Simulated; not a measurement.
# Ba2MnReO6: one candidate structure, part 3 of 4

Where does Ba2MnReO6 go from the start given, structure listed in a database for this formula (Fm-3m, No. 225)?

DFT r2SCAN, scalar-relativistic, plane waves, PAW.

**4. Full relaxation**

input.yaml reads:

```yaml
crystal:
  lattice:
    - [0.0, 4.0835148081, 4.0835148081]
    - [4.0835148081, 0.0, 4.0835148081]
    - [4.0835148081, 4.0835148081, 0.0]
  atoms:
    - { symbol: Ba, position: [0.25, 0.25, 0.25] }
    - { symbol: Ba, position: [0.75, 0.75, 0.75] }
    - { symbol: Mn, position: [0.0, 0.0, 0.0], spin: 4.53 }
    - { symbol: Re, position: [0.5, 0.5, 0.5], spin: -0.41 }
    - { symbol: O, position: [0.7355029899, 0.2644970101, 0.7355029899] }
    - { symbol: O, position: [0.2644970101, 0.2644970101, 0.7355029899] }
    - { symbol: O, position: [0.7355029899, 0.7355029899, 0.2644970101] }
    - { symbol: O, position: [0.7355029899, 0.2644970101, 0.2644970101] }
    - { symbol: O, position: [0.2644970101, 0.7355029899, 0.2644970101] }
    - { symbol: O, position: [0.2644970101, 0.7355029899, 0.7355029899] }
basis:
  ecutwfc: 500
kpoints:
  mp_grid: { grid: [8, 8, 8] }
hamiltonian:
  xc: r2scan
scf:
  occupations: { method: gaussian, width: 0.1 }
output:
  forces: true
  stress: true
  eigenvalues: true
  populations: true
magnetization:
  spin_polarized: true
relax:
  adjacent_minimum: "off"
  f_tol: 0.01
  max_steps: 80
  cell: { stress_tol: 0.05 }
```

Command:

```
$ dft run input.yaml --threads 1 --pin off --max-ram 2560MiB --backend cpu --events-out ev --progress --plain --runs-dir out
```

Standard output:

```text
Warning: RAYON_NUM_THREADS=1 ignored (pool sized by the plan → 1); use --threads N
Engine: dft, aarch64-unknown-linux-gnu
Pseudopotentials: kind: paw
Pseudopotential: Ba, paw, valence charge 10, recommended cutoff 500 eV (meta_gga), Ba.paw
Pseudopotential: Mn, paw, valence charge 15, recommended cutoff 500 eV (meta_gga), Mn.paw
Pseudopotential: Re, paw, valence charge 15, recommended cutoff 500 eV (meta_gga), Re.paw
Pseudopotential: O, paw, valence charge 6, recommended cutoff 500 eV (meta_gga), O.paw
Functional definition: r2SCAN
  parameter k0 = 0.174
  parameter k1 = 0.065
  parameter a1 = 4.9479
  exchange = r2scan_x(k0 = k0, k1 = k1, a1 = a1)
  correlation = r2scan_c
Crystal: 10 atoms, lattice volume = 136.186 Å³
Basis set: ecut = 500 eV, 3479 PW (Γ), exchange–correlation on 180×180×180 points (64 copies of the dense FFT grid, shifted against one another)
Bands: 56, of which v1, the nominal top of the filled ones, is band 43 counted from 1 (42 counted from 0)
Symmetry: 48 space group operations
Space group: Fm-3m (ITA 225), of the structure as read, at distance tolerance 5.1e-5 Å
Magnetic group: BNS 225.116 (UNI 1618), of the structure as read, at distance tolerance 5.1e-5 Å
k-points: 29 of 512
Non-local potential: Ba, projectors of the file, l = 0: 3, l = 1: 2, l = 2: 2, l = 3: 2
Non-local potential: Mn, projectors of the file, l = 0: 3, l = 1: 2, l = 2: 3, l = 3: 1
Non-local potential: Re, projectors of the file, l = 0: 3, l = 1: 2, l = 2: 2, l = 3: 1
Non-local potential: O, projectors of the file, l = 0: 2, l = 1: 2, l = 2: 1
PAW form: soft (Blöchl's): semilocal exchange-correlation on the pseudo side does not see the compensation charge
PAW frozen core: Ba, regenerated for the run's functional (the file was generated under x = pbe(κ = 0.804, μ = 0.2195149727645171), c = pbe(β = 0.06672455060314922))
PAW frozen core: Mn, regenerated for the run's functional (the file was generated under x = pbe(κ = 0.804, μ = 0.2195149727645171), c = pbe(β = 0.06672455060314922))
PAW frozen core: Re, regenerated for the run's functional (the file was generated under x = pbe(κ = 0.804, μ = 0.2195149727645171), c = pbe(β = 0.06672455060314922))
PAW frozen core: O, regenerated for the run's functional (the file was generated under x = pbe(κ = 0.804, μ = 0.2195149727645171), c = pbe(β = 0.06672455060314922))
PAW one-centre angular grid: Ba, 302 points (default); XC on 160 Gauss nodes
PAW one-centre angular grid: Mn, 590 points (default); XC on 160 Gauss nodes
PAW one-centre angular grid: Re, 590 points (default); XC on 160 Gauss nodes
PAW one-centre angular grid: O, 302 points (default); XC on 160 Gauss nodes
Initial density: superposition of atomic densities (chi_scale 0.1, normalization cell, long waves kept (reshape's long-wave potential 0.00 eV rms))
Starting moments: Σ|m| = 4.94 μB on 2 of 10 sites
Initial wavefunctions: pseudopotential atomic-orbital guess
Functional: x = r2scan, c = r2scan; τ floored in thin density (d = 2e-4 eV/Å³)
SCF iter   1: F=—  HF=-30135.328233 eV  |F-HF|=—  |Δ(HF+E_count)|=         —  Δρ=6.29e-2 (↑6.29e-2 ↓4.00e-2)  dr2=1.89e1  dr2_τ=1.25e-1  dr2_m=3.31e-1  M=4.001 μB ∫|m|=5.006 μB  β_m=1.00  ethr=3.10e-3  ⟨swp⟩=9.6  Hψ=15137  notcnv=0  defer=3
Mixer restart at iter 1: flushing history
preconditioner: auto → Kerker (q_TF=auto, 2.527 Å⁻¹)  [metal: Δε(μ)=0.092 eV  Ē_g=12.660 eV  σ=0.100 eV  W_gap=0.48  n_scr=26 (ndim 8)  ℏωp=25.9 eV  f_vac=0.000  D(μ)=1.20/eV (n_scr^D=0)]
spin=Collinear: Kerker preconditioning applied to the charge; magnetization (m = ρ↑ − ρ↓) channel mixes plain (no charge-response kernel on spin).
SCF iter   2: F=—  HF=-30135.368766 eV  |F-HF|=—  |Δ(HF+E_count)|=   4.05e-2  Δρ=2.98e-2 (↑2.98e-2 ↓2.84e-2)  dr2=8.25e0  dr2_τ=5.70e-2  dr2_m=8.25e-3  M=4.000 μB ∫|m|=5.254 μB  β_m=1.00  ethr=3.10e-3  ⟨swp⟩=3.3  Hψ=6959  notcnv=0  defer=332  κ⁻¹=1.0e0(r=1)
SCF iter   3: F=—  HF=-30134.839239 eV  |F-HF|=—  |Δ(HF+E_count)|=   5.30e-1  Δρ=1.33e-2 (↑1.33e-2 ↓1.20e-2)  dr2=1.51e0  dr2_τ=1.17e-2  dr2_m=1.64e-2  M=4.000 μB ∫|m|=5.444 μB  β_m=1.00  ethr=3.10e-3  ⟨swp⟩=4.2  Hψ=7113  notcnv=0  defer=321  κ⁻¹=5.8e-2(r=2)
SCF iter   4: F=—  HF=-30134.474814 eV  |F-HF|=—  |Δ(HF+E_count)|=   3.64e-1  Δρ=9.86e-3 (↑6.29e-3 ↓9.86e-3)  dr2=3.40e-1  dr2_τ=6.55e-3  dr2_m=9.35e-3  M=4.000 μB ∫|m|=5.452 μB  β_m=1.00  ethr=1.76e-3  ⟨swp⟩=4.0  Hψ=5621  notcnv=0  defer=332  κ⁻¹=1.2e-2(r=3)
SCF iter   5: F=—  HF=-30134.624919 eV  |F-HF|=—  |Δ(HF+E_count)|=   1.50e-1  Δρ=4.05e-3 (↑3.81e-3 ↓4.05e-3)  dr2=1.10e-1  dr2_τ=1.04e-3  dr2_m=1.64e-4  M=4.000 μB ∫|m|=5.446 μB  β_m=1.00  ethr=3.95e-4  ⟨swp⟩=3.6  Hψ=6407  notcnv=0  defer=326  κ⁻¹=4.5e-3(r=4)
SCF iter   6: F=—  HF=-30134.706730 eV  |F-HF|=—  |Δ(HF+E_count)|=         —  Δρ=2.59e-3 (↑2.37e-3 ↓2.59e-3)  dr2=5.23e-2  dr2_τ=3.62e-4  dr2_m=1.35e-4  M=4.000 μB ∫|m|=5.468 μB  β_m=1.00  ethr=1.27e-4  ⟨swp⟩=2.4  Hψ=4339  notcnv=0  defer=327
Mixer restart at iter 6: flushing history
SCF iter   7: F=—  HF=-30134.715395 eV  |F-HF|=—  |Δ(HF+E_count)|=   8.66e-3  Δρ=2.07e-3 (↑2.04e-3 ↓2.07e-3)  dr2=3.75e-2  dr2_τ=2.18e-4  dr2_m=1.18e-5  M=4.000 μB ∫|m|=5.475 μB  β_m=1.00  ethr=6.08e-5  ⟨swp⟩=1.6  Hψ=3577  notcnv=0  defer=323  κ⁻¹=1.0e0(r=1)
SCF iter   8: F=—  HF=-30134.720104 eV  |F-HF|=—  |Δ(HF+E_count)|=   4.71e-3  Δρ=9.79e-4 (↑8.14e-4 ↓9.79e-4)  dr2=6.45e-3  dr2_τ=6.54e-5  dr2_m=1.47e-4  M=4.000 μB ∫|m|=5.480 μB  β_m=1.00  ethr=4.36e-5  ⟨swp⟩=2.9  Hψ=6003  notcnv=0  defer=331  κ⁻¹=1.6e-2(r=2)
SCF iter   9: F=—  HF=-30134.718369 eV  |F-HF|=—  |Δ(HF+E_count)|=   1.73e-3  Δρ=5.70e-4 (↑5.70e-4 ↓5.24e-4)  dr2=1.60e-3  dr2_τ=2.30e-5  dr2_m=6.52e-6  M=4.000 μB ∫|m|=5.471 μB  β_m=1.00  ethr=7.50e-6  ⟨swp⟩=2.5  Hψ=5237  notcnv=0  defer=331  κ⁻¹=1.4e-3(r=3)
SCF iter  10: F=—  HF=-30134.719649 eV  |F-HF|=—  |Δ(HF+E_count)|=   1.28e-3  Δρ=3.46e-4 (↑3.00e-4 ↓3.46e-4)  dr2=7.24e-4  dr2_τ=7.78e-6  dr2_m=2.67e-6  M=4.000 μB ∫|m|=5.476 μB  β_m=1.00  ethr=1.86e-6  ⟨swp⟩=2.4  Hψ=4520  notcnv=0  defer=330  κ⁻¹=9.1e-4(r=4)
SCF iter  11: F=—  HF=-30134.720209 eV  |F-HF|=—  |Δ(HF+E_count)|=   5.60e-4  Δρ=1.66e-4 (↑1.24e-4 ↓1.66e-4)  dr2=2.12e-4  dr2_τ=2.02e-6  dr2_m=2.66e-6  M=4.000 μB ∫|m|=5.478 μB  β_m=1.00  ethr=8.42e-7  ⟨swp⟩=2.0  Hψ=5573  notcnv=0  defer=330  κ⁻¹=8.9e-4(r=5)
SCF iter  12: F=—  HF=-30134.720172 eV  |F-HF|=—  |Δ(HF+E_count)|=   3.76e-5  Δρ=7.37e-5 (↑6.76e-5 ↓7.37e-5)  dr2=2.95e-5  dr2_τ=5.26e-7  dr2_m=5.50e-7  M=4.000 μB ∫|m|=5.475 μB  β_m=1.00  ethr=2.46e-7  ⟨swp⟩=2.2  Hψ=5065  notcnv=0  defer=330  κ⁻¹=3.0e-4(r=6)
SCF iter  13: F=—  HF=-30134.720181 eV  |F-HF|=—  |Δ(HF+E_count)|=   9.08e-6  Δρ=3.12e-5 (↑3.12e-5 ↓3.09e-5)  dr2=5.21e-6  dr2_τ=7.17e-8  dr2_m=7.21e-8  M=4.000 μB ∫|m|=5.475 μB  β_m=1.00  ethr=3.43e-8  ⟨swp⟩=2.3  Hψ=5720  notcnv=0  defer=330  κ⁻¹=3.3e-5(r=7)
SCF iter  14: F=—  HF=-30134.720182 eV  |F-HF|=—  |Δ(HF+E_count)|=   1.40e-6  Δρ=1.86e-5 (↑1.82e-5 ↓1.86e-5)  dr2=2.19e-6  dr2_τ=2.34e-8  dr2_m=1.65e-8  M=4.000 μB ∫|m|=5.475 μB  β_m=1.00  ethr=6.06e-9  ⟨swp⟩=1.7  Hψ=3652  notcnv=0  defer=330  κ⁻¹=1.1e-5(r=8)
SCF iter  15: F=—  HF=-30134.720183 eV  |F-HF|=—  |Δ(HF+E_count)|=   7.42e-7  Δρ=8.11e-6 (↑8.11e-6 ↓6.12e-6)  dr2=1.60e-7  dr2_τ=5.49e-9  dr2_m=3.39e-8  M=4.000 μB ∫|m|=5.476 μB  β_m=1.00  ethr=2.54e-9  ⟨swp⟩=2.2  Hψ=5832  notcnv=0  defer=330  κ⁻¹=1.6e-6(r=8)
SCF iter  16: F=—  HF=-30134.720183 eV  |F-HF|=—  |Δ(HF+E_count)|=   2.64e-8  Δρ=4.12e-6 (↑4.12e-6 ↓3.33e-6)  dr2=4.95e-8  dr2_τ=1.11e-9  dr2_m=2.92e-9  M=4.000 μB ∫|m|=5.475 μB  β_m=1.00  ethr=1.86e-10  ⟨swp⟩=2.0  Hψ=5673  notcnv=0  defer=330  κ⁻¹=2.3e-6(r=8)
SCF iter  17: F=-30134.720183 eV  HF=-30134.720183 eV  |F-HF|=6.86e-9  |Δ(HF+E_count)|=   1.87e-8  Δρ=2.79e-6 (↑2.79e-6 ↓2.38e-6)  dr2=3.38e-8  dr2_τ=6.43e-10  dr2_m=4.54e-10  M=4.000 μB ∫|m|=5.475 μB  ethr=5.75e-11  ⟨swp⟩=14.3  Hψ=18404  notcnv=0
SCF 1 converged in 17 iterations: F = -30134.720183 eV  dr2 = 3.38e-8
relax step   1: F+E_penalty+E_count = -30134.72018278 eV  Δ(F+E_penalty+E_count) = +0.000e0 eV  max|allowed force component| = 6.766e-3 eV/Å  Δτ_max = 0.0000 Å  P = -0.160 GPa  Ω = 136.186 Å³  (17 SCF iters, dr2 threshold 1.00e-7 eV, accepted)
[... 16 lines left out ...]
relax step   2: F+E_penalty+E_count = -30134.72032198 eV  Δ(F+E_penalty+E_count) = -1.392e-4 eV  max|allowed force component| = 3.345e-3 eV/Å  Δτ_max = 0.0002 Å  P = +0.035 GPa  Ω = 136.017 Å³  energy of the carried Pulay correction = +7.509e-5 eV  (8 SCF iters, dr2 threshold 6.37e-8 eV, accepted)
[... 20 lines left out ...]
relax step   3: F+E_penalty+E_count = -30134.72021746 eV  Δ(F+E_penalty+E_count) = +1.045e-4 eV  max|allowed force component| = 3.346e-3 eV/Å  Δτ_max = 0.0000 Å  P = +0.036 GPa  Ω = 136.017 Å³  stress off target by 3.56e-2 GPa  SCF on the basis re-selected at this cell (its energy is not comparable with the rows above)  (15 SCF iters)
basis re-selected at this cell: Δ(F+E_penalty+E_count) = +1.045e-4 eV, ΔP = +0.001 GPa vs the last step (what re-selecting the basis moved, of the pressure what is left beyond the Pulay correction that the steps carried, after the strain that the cell walked since its last selection, with what the two solves' SCF thresholds leave and, on support functions, any second-order correction that the steps lacked; it is no measure of the basis error at this ecutwfc). This SCF's stress stands 3.56e-2 GPa from its target on what of the cell is left free (relax.cell.stress_tol is 5.00e-2 GPa) and its largest allowed force component is 3.35e-3 eV/Å (relax.f_tol is 1.00e-2 eV/Å): within both
SCF converged after 15 iterations
Stability not checked: this state was not tested for a lower state beside it, because the mixer in use, unlike msr1, does not test its closes by its own steps (another_mixer; see scf.mixing.algorithm and scf.lower_state_search)
Magnetization: 4.0000 μB (45.0000 up, 41.0000 down)
Absolute magnetization: 5.4766 μB (∫|ρ↑−ρ↓|, with the PAW one-centre terms)
Spin contamination: 0.8212 ħ² per cell (⟨S²⟩ above its minimum at these occupations)
Per-site moments (μB) at R_I (Å): [(-0.008100430395134027, 1.1915914651744535), (-0.008100430395133789, 1.1915914651744537), (4.11184550035953, 0.8906282254972527), (-0.3710708504215947, 0.7931256348278176), (0.02288172375826837, 0.7931256348278176), (0.022881723758268198, 0.7931256348278176), (0.02288172375826825, 0.7931256348278176), (0.02288172375826809, 0.7931256348278176), (0.022881723758268264, 0.7931256348278176), (0.02288172375826834, 0.7931256348278176)]
Free energy (F): -30134.720217 eV
Harris-Foulkes:  -30134.720217 eV  (|F-HF|=2.18e-11)
Internal energy: -30134.704346 eV  (E = F + TS)
E sigma→0 (E₀):  -30134.712282 eV
Entropy (-TS):   -0.015871 eV (-1.587 meV/atom)
Fermi energy:    12.439688 eV
--- Per-component energies (eV) ---
  E_band       = -529.455668
  E_kinetic    = 2237.830465
  E_local      = -6324.299580  (includes V_loc(G=0)·N_el)
  E_nonlocal   = 699.751229
  E_hartree    = 2482.562132
  E_xc         = -1252.236281
  E_vxc        = -1431.141318  (∫ρ·V_xc dr)
  E_paw        = -21469.531918  (= ΣΔE_a)
  E_vpaw       = -760.029161  (= ΣTr[D̂ρ^β])
  E_aug_tail   = 0.006364  (compensation charges beyond the density's cutoff)
  E_vtau       = 83.301864  (kinetic-family band-sum trace: ∫τ·v_τ [+ j·A + Jᵃ·Aᵃ] dr)
  E_ewald      = -6507.982030
  E_core_change = -0.804727  (= ΣΔE_core)
  E_smearing   = -0.015871  (= −TS)
  E_closure    = 0.000000  (closes the sum)
  Σ components = -30134.720217   (vs F -30134.720217, Δ=0.00e0)
--- Forces (eV/Å), atoms counted from 1 ---
  atom   1  Ba    -0.00000000    -0.00000000     0.00000000
  atom   2  Ba     0.00000000     0.00000000    -0.00000000
  atom   3  Mn    -0.00000000     0.00000000    -0.00000000
  atom   4  Re     0.00000000    -0.00000000     0.00000000
  atom   5  O      0.00000000     0.00334606    -0.00000000
  atom   6  O     -0.00000000    -0.00000000    -0.00334606
  atom   7  O      0.00000000     0.00000000     0.00334606
  atom   8  O     -0.00334606     0.00000000     0.00000000
  atom   9  O     -0.00000000    -0.00334606     0.00000000
  atom  10  O      0.00334606    -0.00000000    -0.00000000
  max |Σ_I F_I| component: 1.85e-17 eV/Å
--- Stress (GPa, compression-positive) ---
        0.035575      -0.000000      -0.000000
       -0.000000       0.035575      -0.000000
       -0.000000      -0.000000       0.035575
  P = ⅓ Tr σ = 0.0356 GPa (0.356 kbar)
--- Band table (eV; the first three rows and the last of 58) ---
  k-point 0 ↑: bands = ["-72.1855", "-72.1433", "-39.6911", "-39.6911", "-39.6911", "-33.2705", "-33.2705", "-33.2705", "-15.6554", "-15.4398", "-8.3933", "-7.7338", "-7.7338", "-7.2155", "-7.2155", "-7.2155", "-1.0209", "-1.0209", "-1.0209", "-0.4077", "-0.4077", "-0.4077", "4.4385", "4.8826", "4.8826", "6.4359", "6.4359", "6.4359", "7.2700", "7.2700", "7.2700", "8.6789", "8.6789", "8.6789", "9.4332", "9.4332", "9.4332", "9.7258", "9.7258", "9.7258", "9.8036", "9.8036", "9.8036", "10.9258", "10.9258", "13.4132", "13.4132", "13.4132", "15.4741", "15.4741", "16.8758", "17.0031", "17.0031", "17.0031", "18.8609", "18.8609"]
[... 3 lines left out ...]
--- Relaxed structure (2 steps of the walk, 2 accepted, 1 SCFs on fresh bases) ---
  F+E_penalty+E_count = -30134.72021746 eV   max|allowed force component| = 3.346e-3 eV/Å   (the final SCF, on the basis selected at the relaxed cell)
  cell:  # Å, volume = 136.0172 Å³
    - [-1.2937468052273963e-35, 4.0818275401819895, 4.0818275401819895]
    - [4.0818275401819895, -3.1846075205597443e-35, 4.0818275401819895]
    - [4.0818275401819895, 4.0818275401819895, 1.2539392112203992e-35]
  atoms:
    - { symbol: Ba, position: [0.24999999999999997, 0.24999999999999997, 0.24999999999999997] }
    - { symbol: Ba, position: [0.75, 0.75, 0.75] }
    - { symbol: Mn, position: [8.088886254644739e-36, -5.828966859091145e-36, -1.3275354975264252e-21] }
    - { symbol: Re, position: [0.49999999999999994, 0.49999999999999994, 0.49999999999999994] }
    - { symbol: O, position: [0.7355230338342607, 0.26447696616573924, 0.7355230338342607] }
    - { symbol: O, position: [0.2644769661657391, 0.2644769661657391, 0.7355230338342608] }
    - { symbol: O, position: [0.7355230338342607, 0.7355230338342607, 0.26447696616573924] }
    - { symbol: O, position: [0.7355230338342608, 0.2644769661657391, 0.2644769661657392] }
    - { symbol: O, position: [0.2644769661657391, 0.7355230338342608, 0.2644769661657392] }
    - { symbol: O, position: [0.26447696616573924, 0.7355230338342607, 0.7355230338342607] }
--- Löwdin populations: 10 sites ---
  site symbol       q [e]    m [muB]
     0     Ba      8.2479    -0.0127
     1     Ba      8.2479    -0.0127
     2     Mn     13.7329     4.5268
     3     Re     13.2197    -0.6260
     4      O      6.9581     0.0247
     5      O      6.9581     0.0247
     6      O      6.9581     0.0247
     7      O      6.9581     0.0247
     8      O      6.9581     0.0247
     9      O      6.9581     0.0247
  spilling = 0.009341 (of n_electrons = 86.000000)
```

Run time: 4.7 min. Hardware: 1 thread of Arm Neoverse V2, shared host; peak memory 1.1 GiB.

The steps of the relaxation:

| step | energy from step 1 (eV/cell) | largest force component (eV/Å) | pressure (GPa) | volume (Å³) |
| --- | --- | --- | --- | --- |
| 1 | 0.0000 | 0.0068 | -0.16 | 136.19 |
| 2 | -0.0001 | 0.0033 | 0.04 | 136.02 |
| 3 | 0.0000 | 0.0033 | 0.04 | 136.02 |

Step 1 is the start. Step 3 repeats the geometry before it on a plane-wave basis chosen anew for that cell, so its energy need not be comparable with the rows above.

Lengths and angles in the start's conventional setting:

|  | before | after | change |
| --- | --- | --- | --- |
| a (Å) | 8.167 | 8.164 | 0.0 % |
| b (Å) | 8.167 | 8.164 | 0.0 % |
| c (Å) | 8.167 | 8.164 | 0.0 % |
| volume (Å³/atom) | 13.62 | 13.60 | -0.1 % |
| shortest distance (Å) | 1.923 | 1.923 | 0.0 % |
| space group (0.01 Å) | Fm-3m | Fm-3m | same |

The run keeps the 48 symmetry operations of the start, so it could not have lowered the symmetry.

Site by site:

| atom | moment in the atom's sphere (μB) | Löwdin electrons |
| --- | --- | --- |
| Ba1 | -0.01 | 8.25 |
| Ba2 | -0.01 | 8.25 |
| Mn3 | 4.11 | 13.73 |
| Re4 | -0.37 | 13.22 |
| O5 | 0.02 | 6.96 |
| O6 | 0.02 | 6.96 |
| O7 | 0.02 | 6.96 |
| O8 | 0.02 | 6.96 |
| O9 | 0.02 | 6.96 |
| O10 | 0.02 | 6.96 |

The Löwdin counts miss 0.80 of the 86 electrons, which the atomic orbitals do not span, so they are no charges.

(Part 3 of 4 ends here.)
